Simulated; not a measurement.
# WSi (singlet): trial inputs and their diagnosis

2 inputs are run for WSi (singlet) as typed; the log has to tell whether the result can be used and what must change.

The runs use an electronic-structure code, Gaussian basis; the settings change from run to run.

20 further runs of the same task are left out: 6 for a known fault of the program, 2 that didn't finish, 12 set aside as unsound or not needed.

**1. The system**

The geometry is a PBE0/def2-TZVP stationary point (not a proven minimum) of the parent state, kept for this charge and spin. No spin-orbit coupling is included. Elements past krypton take def2 core potentials.

2 atoms, charge 0, spin multiplicity 1.

Atoms are counted from 1 here; the program's logs count them from 0.

Bond lengths: W1–Si2 2.218 Å.

**2. Input 1**

Input file in.yaml:

```yaml
crystal:
  periodic: [false, false, false]
  atoms:
    - {symbol: W, position_ang: [0.000000, 0.000000, 0.000000]}
    - {symbol: Si, position_ang: [0.000000, 0.000000, 2.218234]}
basis:
  gaussian: {orbitals: def2-mTZVP, point_charges: [{charge: -1.00, position_ang: [3.173, -0.489, -0.031]}]}
magnetization: {spin_polarized: false}
correlation: {method: mp2, frozen_orbitals: {W: 20}}
accuracy: high
scf: {lower_state_search: off}
```

Command:

```bash
$ dft run in.yaml --threads 1 --pin off --events-out ev --progress --plain --max-ram 2393MiB
```

The program printed:

```text
Functional definition: HF
  name "HF"
  cite "Fock, Z. Phys. 61, 126 (1930) doi:10.1007/BF01340294"
  parent pbe
  exchange = exact_x
  correlation = 0
these checks for a lower state are left out or cut short: stability, starts, cluster_reference, orbital_swaps, neighbouring_geometries, increment
Error: "frozen_orbitals" has no count for Si
```

Run time: 0.06 s. Hardware: 1 thread of Intel Xeon 6975P-C, shared host.

**Diagnosis.** The run was refused. The frozen-orbital counts are incomplete or too large. To mend it, leave frozen_orbitals out, or give each element a count that its core has.

**3. Input 2**

Input file in.yaml:

```yaml
crystal:
  periodic: [false, false, false]
  atoms:
    - {symbol: W, position_ang: [0.000000, 0.000000, 0.000000]}
    - {symbol: Si, position_ang: [0.000000, 0.000000, 2.218234]}
basis:
  gaussian: {orbitals: def2-SVP}
magnetization: {spin_polarized: false}
correlation: {method: afqmc, electrons: valence}
scf: {lower_state_search: off}
```

The command is unchanged.

The program printed:

```text
Error: YAML parse error: error: line 9 column 23: unknown variant `afqmc`, expected one of mp2, rpa, ccsd, ccsd_t, bccd, bccd_t, ccsdt, ccsdt_q, ccsdt_q_b, ccsdtq, fci, sc_nevpt2, fic_nevpt4_sd, fic_mrcisd_q, fic_mrcisd_q_relaxed
  --> <input>:9:23
   |
 7 |   gaussian: {orbitals: def2-SVP}
 8 | magnetization: {spin_polarized: false}
 9 | correlation: {method: afqmc, electrons: valence}
   |                       ^ unknown variant `afqmc`, expected one of mp2, rpa, ccsd, ccsd_t, bccd, bccd_t, ccsdt, ccsdt_q, ccsdt_q_b, ccsdtq, fci, sc_nevpt2, fic_nevpt4_sd, fic_mrcisd_q, fic_mrcisd_q_relaxed
10 | scf: {lower_state_search: off}
   |
```

It took 0.03 s on 1 thread of Intel Xeon 6975P-C, shared host.

**Diagnosis.** The run was refused. The method's name isn't one that the program knows. To mend it, name one from the list in the message.

**4. Summary**

```
input                  level    ended                                                  cause    time
    1  MP2 on RHF/def2-mTZVP  refused  the frozen-orbital counts are incomplete or too large  0.06 s
    2       'afqmc'/def2-SVP  refused     the method's name isn't one that the program knows  0.03 s
```

2 refused.
